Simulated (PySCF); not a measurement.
# C2H2BrN (bromoacetonitrile) at r2SCAN/def2-SVPD

Aim: the energy change on altering one bond length of C2H2BrN (bromoacetonitrile) at r2SCAN/def2-SVPD, from 2 runs. Input form: a Python script.

Program for the calculation: PySCF 2.14.0.

## (1) Starting point

C2H2BrN has 6 atoms, charge 0, and is taken as a singlet. As SMILES, `N#CCBr`. The shape is that of a PBE0-D4/def2-TZVP optimisation.

Bond lengths: N1–C2 1.149 Å, C2–C3 1.444 Å, C3–Br4 1.940 Å, C3–H5 1.088 Å, C3–H6 1.088 Å. Angles: N1–C2–C3 179.0°, C2–C3–Br4 111.4°, C2–C3–H5 110.5°, C2–C3–H6 110.5°, Br4–C3–H5 107.2°, Br4–C3–H6 107.2°, H5–C3–H6 109.9°.

## (2) A single-point energy at r2SCAN/def2-SVPD

Input file mol.xyz:

```xyz
6
C2H2BrN
N      0.466200    -1.957100     0.836200
C      0.272900    -0.905000     0.416300
C      0.051500     0.425400    -0.099600
Br    -1.556700     0.505200    -1.181800
H      0.881600     0.732400    -0.733000
H     -0.073400     1.135200     0.715800
```

Input file job.py:

```python
from pyscf import gto, dft

mol = gto.M(
    atom='mol.xyz',
    max_memory=1860,
    spin=0,
    verbose=3,
    basis='def2-svpd',
)

mf = dft.RKS(mol, xc='r2scan')
mf.grids.level = 5
mf.conv_tol = 1e-10
mf.kernel()
if not mf.converged:
    mf = mf.newton().run(mf.mo_coeff, mf.mo_occ)

etot = mf.e_tot
print('Final energy', etot)
```

Command:

```bash
OMP_NUM_THREADS=1 python job.py
```

Log:

```text
converged SCF energy = -2705.80456484569
Final energy -2705.804564845688
```

Run time: 31 s. Hardware: 1 thread of Intel Xeon Platinum 8488C (Sapphire Rapids), shared host; peak memory 0.67 GiB.

## (3) The distorted shape

Input file job.py:

```python
from pyscf import gto, dft

mol = gto.Mole()
mol.atom = '''
N        0.576900      -2.622301       1.094150
C        0.383600      -1.570201       0.674250
C        0.051500       0.425400      -0.099600
Br      -1.556700       0.505200      -1.181800
H        0.881600       0.732400      -0.733000
H       -0.073400       1.135200       0.715800
'''
mol.spin = 0
mol.verbose = 4
mol.basis = 'def2-svpd'
mol.max_memory = 1860
mol.build()

mf = dft.RKS(mol, xc='r2scan')
mf.conv_tol = 1e-10
mf.grids.level = 5
mf.kernel()
if not mf.converged:
    mf = mf.newton().run(mf.mo_coeff, mf.mo_occ)

e_final = mf.e_tot
print(f'total energy: {e_final:.8f} hartree')
```

Command:

```bash
OMP_NUM_THREADS=1 python job.py
```

Log:

```text
PySCF version 2.14.0

[INPUT] num. atoms = 6
[INPUT] num. electrons = 56
[INPUT] charge = 0
[INPUT] spin (= nelec alpha-beta = 2S) = 0
[INPUT] symmetry False subgroup None
[INPUT] Mole.unit = angstrom
[INPUT] Symbol           X                Y                Z      unit          X                Y                Z       unit  Magmom
[INPUT]  1 N      0.576900000000  -2.622301000000   1.094150000000 AA    1.090183001262  -4.955430706173   2.067643839193 Bohr   0.0
[INPUT]  2 C      0.383600000000  -1.570201000000   0.674250000000 AA    0.724898941383  -2.967249850518   1.274147839488 Bohr   0.0
[INPUT]  3 C      0.051500000000   0.425400000000  -0.099600000000 AA    0.097320895415   0.803889493390  -0.188216722007 Bohr   0.0
[INPUT]  4 Br    -1.556700000000   0.505200000000  -1.181800000000 AA   -2.941736658110   0.954689638130  -2.233278334011 Bohr   0.0
[INPUT]  5 H      0.881600000000   0.732400000000  -0.733000000000 AA    1.665982551417   1.384035413631  -1.385169249306 Bohr   0.0
[INPUT]  6 H     -0.073400000000   1.135200000000   0.715800000000 AA   -0.138705897543   2.145217096606   1.352665959964 Bohr   0.0

nuclear repulsion = 179.473347999668
number of shells = 47
number of NR pGTOs = 193
number of NR cGTOs = 117
basis = def2-svpd
ecp = {}

******** <class 'pyscf.dft.rks.RKS'> ********
method = RKS
initial guess = minao
damping factor = 0
level_shift factor = 0
DIIS = <class 'pyscf.scf.diis.CDIIS'>
diis_start_cycle = 1
diis_space = 8
diis_damp = 0
SCF conv_tol = 1e-10
SCF conv_tol_grad = None
SCF max_cycles = 50
direct_scf = True
direct_scf_tol = 1e-13
XC library pyscf.dft.libxc version 7.0.0
    S. Lehtola, C. Steigemann, M. J.T. Oliveira, and M. A.L. Marques.,  SoftwareX 7, 1–5 (2018)
XC functionals = r2scan
    J. W. Furness, A. D. Kaplan, J. Ning, J. P. Perdew, and J. Sun.,  J. Phys. Chem. Lett. 11, 8208-8215 (2020)
    J. W. Furness, A. D. Kaplan, J. Ning, J. P. Perdew, and J. Sun.,  J. Phys. Chem. Lett. 11, 9248-9248 (2020)
    J. W. Furness, A. D. Kaplan, J. Ning, J. P. Perdew, and J. Sun.,  J. Phys. Chem. Lett. 11, 8208-8215 (2020)
    J. W. Furness, A. D. Kaplan, J. Ning, J. P. Perdew, and J. Sun.,  J. Phys. Chem. Lett. 11, 9248-9248 (2020)
radial grids:
    Treutler-Ahlrichs [JCP 102, 346 (1995); DOI:10.1063/1.469408] (M4) radial grids

becke partition: Becke, JCP 88, 2547 (1988); DOI:10.1063/1.454033
pruning grids: <function nwchem_prune>
grids dens level: 5
symmetrized grids: False
atomic radii adjust function: <function treutler_atomic_radii_adjust>
small_rho_cutoff = 0
Set gradient conv threshold to 1e-05
Initial guess from minao.
tot grids = 219888
init E= -2704.71922049741
  HOMO = -0.303790729193834  LUMO = -0.145112973662952  gap/eV = 4.31784
cycle= 1 E= -2705.63661956599  delta_E= -0.917  |g|= 0.49  |ddm|=  2.9
  HOMO = -0.239844582667956  LUMO = -0.159047801959931  gap/eV = 2.19859
cycle= 2 E= -2703.97066195651  delta_E= 1.67  |g|=  2.4  |ddm|= 2.71
  HOMO = -0.287152801990026  LUMO = -0.143079281351144  gap/eV = 3.92044
cycle= 3 E= -2705.69769651755  delta_E= -1.73  |g|= 0.12  |ddm|=  2.4
  HOMO = -0.298604716221432  LUMO = -0.154217405731053  gap/eV = 3.92898
cycle= 4 E= -2705.69420786088  delta_E= 0.00349  |g|= 0.159  |ddm|= 0.246
  HOMO = -0.300351461696468  LUMO = -0.155882902536295  gap/eV = 3.93119
cycle= 5 E= -2705.70092198927  delta_E= -0.00671  |g|= 0.0338  |ddm|= 0.165
  HOMO = -0.298655277954435  LUMO = -0.15247722284399  gap/eV = 3.97771
cycle= 6 E= -2705.70128759396  delta_E= -0.000366  |g|= 0.00629  |ddm|= 0.0373
  HOMO = -0.298649742978153  LUMO = -0.152922152008311  gap/eV = 3.96545
cycle= 7 E= -2705.70129504089  delta_E= -7.45e-06  |g|= 0.00353  |ddm|= 0.0126
  HOMO = -0.298809965205131  LUMO = -0.152638259334303  gap/eV = 3.97753
cycle= 8 E= -2705.70129984048  delta_E= -4.8e-06  |g|= 0.0008  |ddm|= 0.00679
  HOMO = -0.298737279450747  LUMO = -0.152630896523236  gap/eV = 3.97576
cycle= 9 E= -2705.70130003111  delta_E= -1.91e-07  |g|= 0.000139  |ddm|= 0.00123
  HOMO = -0.298752596118791  LUMO = -0.152647393537654  gap/eV = 3.97573
cycle= 10 E= -2705.70130003511  delta_E= -4e-09  |g|= 2.69e-05  |ddm|= 0.000254
  HOMO = -0.29875210572884  LUMO = -0.152647135812016  gap/eV = 3.97572
cycle= 11 E= -2705.70130003536  delta_E= -2.48e-10  |g|= 4.63e-06  |ddm|= 4.49e-05
  HOMO = -0.298752565396828  LUMO = -0.152646992598033  gap/eV = 3.97574
cycle= 12 E= -2705.70130003536  delta_E= 2.73e-12  |g|= 1.43e-06  |ddm|= 1.74e-05
  HOMO = -0.298752373802747  LUMO = -0.152647086496363  gap/eV = 3.97573
Extra cycle  E= -2705.70130003535  delta_E= 2.27e-12  |g|= 2.59e-06  |ddm|= 4.87e-06
converged SCF energy = -2705.70130003535
total energy: -2705.70130004 hartree
```

It took 33 s on 1 thread of Intel Xeon Platinum 8488C (Sapphire Rapids), shared host; peak memory 0.67 GiB.

## (4) What came out

At r2SCAN/def2-SVPD:

| quantity | value |
| --- | --- |
| first shape: total energy | -2705.80456 Eh |
| first shape: dipole moment | 3.30 D |
| first shape: HOMO energy | -7.78 eV |
| first shape: LUMO energy | -2.39 eV |
| first shape: HOMO–LUMO gap | 5.38 eV |
| distorted shape: total energy | -2705.70130 Eh |
| distorted shape: dipole moment | 4.69 D |
| distorted shape: HOMO energy | -8.13 eV |
| distorted shape: LUMO energy | -4.15 eV |
| distorted shape: HOMO–LUMO gap | 3.98 eV |
| energy change with the C2–C3 bond stretched from 1.444 to 2.166 Å | 2.810 eV |

What this shows: One bond (distorted shape) is far stretched, which a spin-restricted single reference describes badly; a broken-symmetry solution may lie lower. With the C2–C3 bond stretched from 1.444 to 2.166 Å the energy rises by 2.81 eV (271 kJ/mol). The first shape isn't relaxed at this level, so the change isn't measured from a minimum. A restricted reference can't describe the breaking bond well at this length.
